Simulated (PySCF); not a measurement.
# C₅H₁₂Si: NMR shifts at several levels of theory

Aim: compute the NMR shifts of C₅H₁₂Si (`C=C[Si](C)(C)C`) at several levels, and see how far they spread and what each costs.

The runs use PySCF 2.14.0, with density-fitted response routines of our own; the level of theory stands in each step. All values are computed, except where a source is named. Atoms count from 0, in the outputs and in this text.

**What was measured.**

Pretsch, Buehlmann, Badertscher, Structure Determination of Organic Compounds, 4th ed. (2009) reports, for a solution: 1H shift of H8 against TMS 6.11 ppm; 1H shift of H6 against TMS 5.88 ppm; 1H shift of H7 against TMS 5.63 ppm.

The results are compared with them further down.

## 1. The starting structure

18 atoms, charge 0, multiplicity 1; geometry from: GFN2-xTB.

Bonds of the start (Å): C0–C1 1.32, C1–Si2 1.90, Si2–C3 1.91, Si2–C4 1.91, Si2–C5 1.91, C0–H6 1.08, C0–H7 1.08, C1–H8 1.08, C3–H9 1.09, C3–H10 1.09, C3–H11 1.09, C4–H12 1.09, C4–H13 1.09, C4–H14 1.09, C5–H15 1.09, C5–H16 1.09, C5–H17 1.09.

## 2. Relaxing the molecule at PBE0-D3(BJ)/def2-SVP

Job settings and geometry (Å):

```
{"job": {"xc": "PBE0", "basis": "def2-SVP", "d3": "d3bj", "grid": 1, "kind": "geom"}, "charge": 0, "multiplicity": 1}
C      2.374380    -0.624400     0.802470
C      1.537700     0.368940     0.546530
Si    -0.242790     0.148800    -0.070510
C     -0.880630     1.854380    -0.637200
C     -1.351970    -0.537440     1.325170
C     -0.259570    -1.070020    -1.540490
H      3.387460    -0.464090     1.140990
H      2.082160    -1.655150     0.681460
H      1.897080     1.381800     0.687660
H     -1.866330     1.780050    -1.086020
H     -0.218420     2.297810    -1.374720
H     -0.951630     2.545680     0.197380
H     -1.556600     0.211960     2.083660
H     -2.306530    -0.879380     0.935940
H     -0.877590    -1.379600     1.818940
H      0.501050    -0.812320    -2.271060
H     -0.066960    -2.086620    -1.212820
H     -1.218310    -1.067770    -2.050680
```

The run is started by

```sh
$ OMP_NUM_THREADS=1 python probes_run.py task.json out
```

One launch serves the whole session: the jobs run in the order shown.

The log of the run:

```text
step   0  E = -486.66543946  max force = 0.018752
step   1  E = -486.66851734  max force = 0.002960
step   2  E = -486.66860395  max force = 0.002134
step   3  E = -486.66874998  max force = 0.001545
step   4  E = -486.66901593  max force = 0.001266
step   5  E = -486.66927203  max force = 0.001652
step   6  E = -486.66959449  max force = 0.002279
step   7  E = -486.66987658  max force = 0.001691
step   8  E = -486.67010134  max force = 0.001031
step   9  E = -486.67027190  max force = 0.001153
step  10  E = -486.67054121  max force = 0.001628
step  11  E = -486.67071296  max force = 0.001076
step  12  E = -486.67086428  max force = 0.000812
step  13  E = -486.67090678  max force = 0.000524
step  14  E = -486.67092476  max force = 0.000316
step  15  E = -486.67092815  max force = 0.000106
optimisation converged
```

Run time: 2 min. Hardware: 1 thread of Arm Neoverse V2, shared host; peak memory 0.58 GiB.

Step by step:

| step | energy from step 0 (eV) | largest force component (eV/Å) |
| --- | --- | --- |
| 0 | 0.0000 | 0.9643 |
| 1 | -0.0838 | 0.1522 |
| 2 | -0.0861 | 0.1097 |
| 3 | -0.0901 | 0.0794 |
| 4 | -0.0973 | 0.0651 |
| 5 | -0.1043 | 0.0849 |
| 6 | -0.1131 | 0.1172 |
| 7 | -0.1207 | 0.0870 |
| 8 | -0.1269 | 0.0530 |
| 9 | -0.1315 | 0.0593 |
| 10 | -0.1388 | 0.0837 |
| 11 | -0.1435 | 0.0553 |
| 12 | -0.1476 | 0.0418 |
| 13 | -0.1488 | 0.0269 |
| 14 | -0.1493 | 0.0162 |
| 15 | -0.1494 | 0.0055 |

Distances of close pairs at the start and the end, largest changes first:

| bond | before (Å) | after (Å) | change (Å) |
| --- | --- | --- | --- |
| Si2–C5 | 1.910 | 1.881 | -0.029 |
| Si2–C4 | 1.910 | 1.884 | -0.027 |
| Si2–C3 | 1.907 | 1.884 | -0.023 |
| C1–Si2 | 1.897 | 1.879 | -0.018 |
| C0–H7 | 1.078 | 1.096 | +0.018 |
| C0–H6 | 1.080 | 1.096 | +0.016 |
| C3–H9 | 1.086 | 1.102 | +0.016 |
| C1–H8 | 1.084 | 1.100 | +0.016 |

The next job starts from the end point, and lists it.

| at the end point | value |
| --- | --- |
| point group (found at 0.08 Å tolerance) | Cs |
| rotational constants (GHz, main isotopes) | 3.087, 1.948, 1.923 |
| dipole moment (D) | 0.18 |

## 3. Nuclear shieldings: PBE0/STO-3G

Job settings and geometry (Å):

```
{"job": {"kind": "nmr", "xc": "PBE0", "basis": "STO-3G", "pop": true}, "charge": 0, "multiplicity": 1}
C      2.490176    -0.484077     0.467520
C      1.417745     0.240027     0.808818
Si    -0.273369     0.107318     0.001254
C     -0.749918     1.788409    -0.702727
C     -1.534943    -0.397835     1.305597
C     -0.220907    -1.177638    -1.371499
H      3.458199    -0.373131     0.970134
H      2.453924    -1.228721    -0.336322
H      1.540878     0.964786     1.627169
H     -1.746589     1.752555    -1.171123
H     -0.026208     2.117189    -1.464921
H     -0.777630     2.554803     0.088196
H     -1.561964     0.328950     2.133078
H     -2.547583    -0.454562     0.874914
H     -1.289345    -1.383424     1.731084
H      0.507341    -0.905127    -2.151496
H      0.051164    -2.171026    -0.981346
H     -1.208473    -1.265868    -1.851631
```

With the program's defaults for keys left out, this is: GIAO PBE0/STO-3G NMR shielding, non-relativistic, gas phase.

The log of the run:

```text
coarse grid: 14496 points
cycle   1  E = -481.2136774215  dE =  2.322e-02  |g| = 3.768e-01  |ddm| = 4.920e+00
cycle   2  E = -481.2226707841  dE = -8.993e-03  |g| = 3.426e-01  |ddm| = 9.487e-01
cycle   3  E = -481.2569420181  dE = -3.427e-02  |g| = 8.668e-02  |ddm| = 4.806e-01
cycle   4  E = -481.2591730701  dE = -2.231e-03  |g| = 1.382e-02  |ddm| = 1.117e-01
cycle   5  E = -481.2592285887  dE = -5.552e-05  |g| = 3.161e-03  |ddm| = 2.057e-02
cycle   6  E = -481.2592320911  dE = -3.502e-06  |g| = 2.106e-04  |ddm| = 5.040e-03
final grid: 132432 points
cycle   7  E = -481.2277678731  dE = -8.325e-06  |g| = 4.367e-03  |ddm| = 1.510e-02
cycle   8  E = -481.2277699888  dE = -2.116e-06  |g| = 3.592e-03  |ddm| = 1.063e-02
cycle   9  E = -481.2277740053  dE = -4.017e-06  |g| = 2.430e-04  |ddm| = 4.829e-03
cycle  10  E = -481.2277740221  dE = -1.674e-08  |g| = 9.424e-05  |ddm| = 3.919e-04
cycle  11  E = -481.2277740247  dE = -2.585e-09  |g| = 2.219e-05  |ddm| = 1.317e-04
cycle  12  E = -481.2277740248  dE = -1.486e-10  |g| = 2.135e-06  |ddm| = 2.831e-05
converged SCF energy = -481.2277740248

GIAO shielding tensors (ppm)
atom      isotropic    diamagn.    paramagn.     s11        s22        s33       span
  0 C      121.639     253.930    -132.290     22.500    131.864    210.554    188.054
  1 C      119.802     255.661    -135.859     22.445    109.369    227.591    205.146
  2 Si     524.085     872.215    -348.129    517.661    520.957    533.638     15.977
  3 C      234.781     247.195     -12.414    230.981    236.455    236.908      5.927
  4 C      234.756     247.225     -12.469    230.980    236.493    236.794      5.814
  5 C      235.893     248.334     -12.441    230.229    238.011    239.441      9.212
  6 H       26.939      29.816      -2.877     23.834     25.684     31.299      7.466
  7 H       27.216      33.412      -6.196     24.169     24.953     32.525      8.356
  8 H       26.841      32.347      -5.506     25.096     25.797     29.630      4.533
  9 H       32.553      31.082       1.471     27.049     29.598     41.011     13.962
 10 H       32.623      31.398       1.225     26.947     29.758     41.164     14.217
 11 H       32.505      31.204       1.301     26.814     29.474     41.228     14.414
 12 H       32.513      31.222       1.292     26.819     29.476     41.246     14.426
 13 H       32.552      31.098       1.454     27.060     29.589     41.008     13.948
 14 H       32.626      31.440       1.186     26.930     29.793     41.155     14.225
 15 H       32.347      32.497      -0.151     27.286     28.915     40.838     13.552
 16 H       32.336      32.538      -0.202     27.265     28.927     40.817     13.551
 17 H       32.504      31.692       0.812     26.813     29.704     40.994     14.181
```

Wall time 3.7 s (1 thread of Arm Neoverse V2, shared host); peak memory 0.4 GiB.

The references, computed at this level on geometries of the same kind, shield at (ppm): 1H TMS 32.60, 13C TMS 234.7, 29Si TMS 517.6. Their shielding less the atom's gives the shift. The references are single molecules in the gas phase. Atoms listed in one row are averaged.

| atoms | environment | σ (ppm) | δ (ppm) | measured |
| --- | --- | --- | --- | --- |
| C1 | alkene CH | 119.8 | 114.9 | – |
| C0 | terminal =CH2 carbon | 121.6 | 113.0 | – |
| C3, C4, C5 | methyl carbon bonded to Si | 235.1 | -0.5 | – |
| H8 | hydrogen on an alkene CH | 26.84 | 5.76 | 6.11 |
| H6 | hydrogen on a terminal =CH2 carbon | 26.94 | 5.67 | 5.88 |
| H7 | hydrogen on a terminal =CH2 carbon | 27.22 | 5.39 | 5.63 |
| H9, H10, H11, H12, H13 and 4 more | hydrogen on a methyl carbon bonded to Si | 32.51 | 0.10 | – |
| Si2 | silicon bonded to 4 C | 524.1 | -6.5 | – |

Sources of the measured values: solution, not stated per compound (mostly CDCl3 or CCl4); Pretsch, Buehlmann, Badertscher, Structure Determination of Organic Compounds, 4th ed. (2009), against TMS.

Charges from the same density, by scheme (e):

| atoms | Mulliken | IAO | Hirshfeld | ESP fit |
| --- | --- | --- | --- | --- |
| C0 | -0.17 | -0.26 | -0.07 | -0.25 |
| C1 | -0.26 | -0.38 | -0.12 | -0.25 |
| Si2 | 0.79 | 0.99 | 0.43 | 0.89 |
| C3, C4, C5 | -0.40 | -0.63 | -0.13 | -0.63 |

Mayer bond orders: C0–C1 1.99, C1–Si2 0.88, Si2–C3 0.89, Si2–C4 0.89, Si2–C5 0.90.

## 4. Shielding tensors: PBE0/6-31G

Settings changed since step 3:

```diff
@@ -1,2 +1,2 @@
-{"job": {"kind": "nmr", "xc": "PBE0", "basis": "STO-3G", "pop": true}, "charge": 0, "multiplicity": 1}
+{"job": {"kind": "nmr", "xc": "PBE0", "basis": "6-31G", "pop": true}, "charge": 0, "multiplicity": 1}
 C      2.490176    -0.484077     0.467520
```

Level: GIAO PBE0/6-31G NMR shielding, non-relativistic, gas phase.

The log of the run:

```text
coarse grid: 14496 points
cycle   1  E = -486.7800723050  dE =  2.399e-01  |g| = 5.350e-01  |ddm| = 3.528e+00
cycle   2  E = -486.7724144652  dE =  7.658e-03  |g| = 5.537e-01  |ddm| = 1.012e+00
cycle   3  E = -486.8568559809  dE = -8.444e-02  |g| = 4.480e-02  |ddm| = 5.300e-01
cycle   4  E = -486.8572923165  dE = -4.363e-04  |g| = 2.262e-02  |ddm| = 6.106e-02
cycle   5  E = -486.8574257085  dE = -1.334e-04  |g| = 5.103e-03  |ddm| = 2.257e-02
cycle   6  E = -486.8574331421  dE = -7.434e-06  |g| = 3.243e-04  |ddm| = 5.741e-03
final grid: 132432 points
cycle   7  E = -486.7967977141  dE = -1.470e-05  |g| = 7.790e-03  |ddm| = 1.891e-02
cycle   8  E = -486.7967961707  dE =  1.543e-06  |g| = 8.286e-03  |ddm| = 1.475e-02
cycle   9  E = -486.7968146002  dE = -1.843e-05  |g| = 3.030e-04  |ddm| = 7.229e-03
cycle  10  E = -486.7968146238  dE = -2.353e-08  |g| = 1.102e-04  |ddm| = 4.288e-04
cycle  11  E = -486.7968146264  dE = -2.649e-09  |g| = 5.257e-05  |ddm| = 1.418e-04
cycle  12  E = -486.7968146272  dE = -7.426e-10  |g| = 7.383e-06  |ddm| = 5.135e-05
converged SCF energy = -486.7968146272

GIAO shielding tensors (ppm)
atom      isotropic    diamagn.    paramagn.     s11        s22        s33       span
  0 C       69.525     256.316    -186.791    -43.714     73.847    178.440    222.154
  1 C       63.573     259.761    -196.188    -48.012     53.071    185.661    233.673
  2 Si     444.631     881.774    -437.142    431.168    442.239    460.487     29.319
  3 C      199.878     253.897     -54.018    197.146    198.516    203.973      6.827
  4 C      199.763     253.902     -54.138    196.847    198.531    203.912      7.065
  5 C      203.072     254.630     -51.558    199.119    204.820    205.278      6.159
  6 H       26.223      29.179      -2.956     23.253     25.591     29.826      6.573
  7 H       26.351      32.657      -6.306     23.148     24.555     31.349      8.201
  8 H       26.074      31.206      -5.132     24.111     25.397     28.712      4.601
  9 H       32.583      31.123       1.460     27.955     30.053     39.742     11.787
 10 H       32.585      31.079       1.506     27.787     30.056     39.912     12.126
 11 H       32.471      31.081       1.390     27.685     29.845     39.884     12.199
 12 H       32.475      31.089       1.386     27.694     29.842     39.890     12.197
 13 H       32.581      31.132       1.448     27.967     30.037     39.738     11.771
 14 H       32.594      31.108       1.485     27.783     30.094     39.903     12.120
 15 H       32.437      31.952       0.485     28.073     29.342     39.895     11.822
 16 H       32.423      31.982       0.441     28.053     29.364     39.854     11.801
 17 H       32.642      31.429       1.212     27.949     30.251     39.725     11.776
```

Wall time 7.1 s (1 thread of Arm Neoverse V2, shared host); peak memory 0.5 GiB.

In short: δ C1 136.0, C0 130.0, C3 -1.4, Si2 0.1, H8 6.54, H6 6.39 ppm (means over like atoms).

## 5. Shielding tensors: PBE0/6-31G*

Settings changed since step 4:

```diff
@@ -1,2 +1,2 @@
-{"job": {"kind": "nmr", "xc": "PBE0", "basis": "6-31G", "pop": true}, "charge": 0, "multiplicity": 1}
+{"job": {"kind": "nmr", "xc": "PBE0", "basis": "6-31G*", "pop": true}, "charge": 0, "multiplicity": 1}
 C      2.490176    -0.484077     0.467520
```

Method: GIAO PBE0/6-31G* NMR shielding, non-relativistic, gas phase.

The log of the run:

```text
coarse grid: 14496 points
cycle   1  E = -486.8407031390  dE =  1.792e-01  |g| = 5.616e-01  |ddm| = 3.480e+00
cycle   2  E = -486.8320791889  dE =  8.624e-03  |g| = 5.839e-01  |ddm| = 1.064e+00
cycle   3  E = -486.9244274794  dE = -9.235e-02  |g| = 5.341e-02  |ddm| = 5.644e-01
cycle   4  E = -486.9250071902  dE = -5.797e-04  |g| = 2.803e-02  |ddm| = 6.660e-02
cycle   5  E = -486.9252128775  dE = -2.057e-04  |g| = 4.349e-03  |ddm| = 2.493e-02
cycle   6  E = -486.9252181613  dE = -5.284e-06  |g| = 3.856e-04  |ddm| = 4.689e-03
final grid: 132432 points
cycle   7  E = -486.8640241339  dE = -2.320e-05  |g| = 8.491e-03  |ddm| = 1.918e-02
cycle   8  E = -486.8640224029  dE =  1.731e-06  |g| = 9.070e-03  |ddm| = 1.565e-02
cycle   9  E = -486.8640439888  dE = -2.159e-05  |g| = 3.436e-04  |ddm| = 7.632e-03
cycle  10  E = -486.8640440130  dE = -2.420e-08  |g| = 1.898e-04  |ddm| = 4.906e-04
cycle  11  E = -486.8640440215  dE = -8.576e-09  |g| = 6.258e-05  |ddm| = 1.918e-04
cycle  12  E = -486.8640440226  dE = -1.006e-09  |g| = 1.531e-05  |ddm| = 6.433e-05
cycle  13  E = -486.8640440226  dE = -7.037e-11  |g| = 1.440e-06  |ddm| = 1.713e-05
converged SCF energy = -486.8640440226

GIAO shielding tensors (ppm)
atom      isotropic    diamagn.    paramagn.     s11        s22        s33       span
  0 C       65.539     256.696    -191.157    -46.597     70.388    172.825    219.421
  1 C       61.306     256.416    -195.110    -47.976     51.440    180.454    228.430
  2 Si     420.089     883.856    -463.767    406.988    414.871    438.408     31.420
  3 C      194.453     252.374     -57.921    191.946    193.422    197.991      6.045
  4 C      194.349     252.384     -58.035    191.694    193.434    197.920      6.226
  5 C      197.406     253.172     -55.766    193.848    198.809    199.560      5.712
  6 H       25.931      28.764      -2.833     23.173     25.053     29.568      6.395
  7 H       26.070      32.842      -6.772     22.900     24.357     30.954      8.055
  8 H       25.632      30.160      -4.528     23.446     25.153     28.297      4.851
  9 H       31.955      30.625       1.330     27.886     29.721     38.259     10.373
 10 H       31.974      30.734       1.241     27.695     29.708     38.520     10.826
 11 H       31.867      30.603       1.264     27.628     29.483     38.489     10.861
 12 H       31.870      30.615       1.255     27.639     29.479     38.494     10.855
 13 H       31.955      30.637       1.318     27.902     29.707     38.257     10.355
 14 H       31.983      30.770       1.213     27.690     29.749     38.509     10.819
 15 H       31.805      31.719       0.085     28.018     28.936     38.460     10.442
 16 H       31.794      31.755       0.039     28.002     28.959     38.420     10.418
 17 H       31.987      31.029       0.958     27.821     29.883     38.256     10.435
```

Wall time 10 s (1 thread of Arm Neoverse V2, shared host); peak memory 0.58 GiB.

Key values: δ C1 132.8, C0 128.6, C3 -1.3, Si2 -2.0, H8 6.33, H6 6.03 ppm (means over like atoms).

## 6. NMR shieldings: PBE0/6-311+G(2d,p)

Settings changed since step 5:

```diff
@@ -1,2 +1,2 @@
-{"job": {"kind": "nmr", "xc": "PBE0", "basis": "6-31G*", "pop": true}, "charge": 0, "multiplicity": 1}
+{"job": {"kind": "nmr", "xc": "PBE0", "basis": "6-311+G(2d,p)", "pop": true}, "charge": 0, "multiplicity": 1}
 C      2.490176    -0.484077     0.467520
```

Method: GIAO PBE0/6-311+G(2d,p) NMR shielding, non-relativistic, gas phase.

The log of the run:

```text
coarse grid: 14496 points
cycle   1  E = -486.8781048520  dE =  1.609e-01  |g| = 5.732e-01  |ddm| = 3.284e+00
cycle   2  E = -486.8589301066  dE =  1.917e-02  |g| = 6.290e-01  |ddm| = 8.860e-01
cycle   3  E = -486.9615108609  dE = -1.026e-01  |g| = 5.720e-02  |ddm| = 4.971e-01
cycle   4  E = -486.9618739196  dE = -3.631e-04  |g| = 4.458e-02  |ddm| = 6.694e-02
cycle   5  E = -486.9623848294  dE = -5.109e-04  |g| = 5.381e-03  |ddm| = 3.263e-02
cycle   6  E = -486.9623913646  dE = -6.535e-06  |g| = 1.054e-03  |ddm| = 5.763e-03
final grid: 132432 points
cycle   7  E = -486.9566330156  dE = -5.297e-05  |g| = 8.502e-03  |ddm| = 6.900e-02
cycle   8  E = -486.9566290835  dE =  3.932e-06  |g| = 9.472e-03  |ddm| = 1.325e-02
cycle   9  E = -486.9566513910  dE = -2.231e-05  |g| = 3.824e-04  |ddm| = 6.531e-03
cycle  10  E = -486.9566514109  dE = -1.991e-08  |g| = 2.748e-04  |ddm| = 5.474e-04
cycle  11  E = -486.9566514293  dE = -1.836e-08  |g| = 8.022e-05  |ddm| = 2.470e-04
cycle  12  E = -486.9566514309  dE = -1.586e-09  |g| = 2.154e-05  |ddm| = 7.077e-05
cycle  13  E = -486.9566514310  dE = -1.180e-10  |g| = 2.609e-06  |ddm| = 2.016e-05
converged SCF energy = -486.9566514310

GIAO shielding tensors (ppm)
atom      isotropic    diamagn.    paramagn.     s11        s22        s33       span
  0 C       49.393     257.098    -207.705    -73.427     54.821    166.787    240.214
  1 C       38.833     255.624    -216.790    -84.891     28.773    172.617    257.508
  2 Si     350.882     882.095    -531.213    340.930    345.374    366.344     25.414
  3 C      186.908     247.589     -60.681    183.701    185.588    191.435      7.734
  4 C      186.790     247.700     -60.910    183.417    185.600    191.353      7.935
  5 C      190.352     251.483     -61.131    185.872    192.100    193.084      7.212
  6 H       25.252      29.828      -4.576     22.472     24.391     28.893      6.421
  7 H       25.517      33.726      -8.209     22.059     24.106     30.387      8.328
  8 H       24.960      30.861      -5.901     21.585     25.221     28.075      6.490
  9 H       31.491      30.532       0.958     27.799     29.120     37.554      9.755
 10 H       31.514      30.451       1.063     27.609     29.190     37.742     10.132
 11 H       31.406      30.195       1.211     27.550     28.946     37.721     10.171
 12 H       31.408      30.258       1.150     27.560     28.941     37.724     10.165
 13 H       31.491      30.581       0.910     27.815     29.107     37.552      9.737
 14 H       31.524      30.523       1.001     27.607     29.236     37.729     10.121
 15 H       31.350      32.546      -1.196     27.897     28.443     37.711      9.814
 16 H       31.339      32.559      -1.220     27.880     28.469     37.670      9.790
 17 H       31.508      31.883      -0.375     27.762     29.281     37.481      9.719
```

Wall time 28 s (1 thread of Arm Neoverse V2, shared host); peak memory 0.9 GiB.

In short: δ C1 147.6, C0 137.0, C3 -1.6, Si2 -6.4, H8 6.55, H6 6.26 ppm (means over like atoms).

(Part 1 of 2 ends here.)
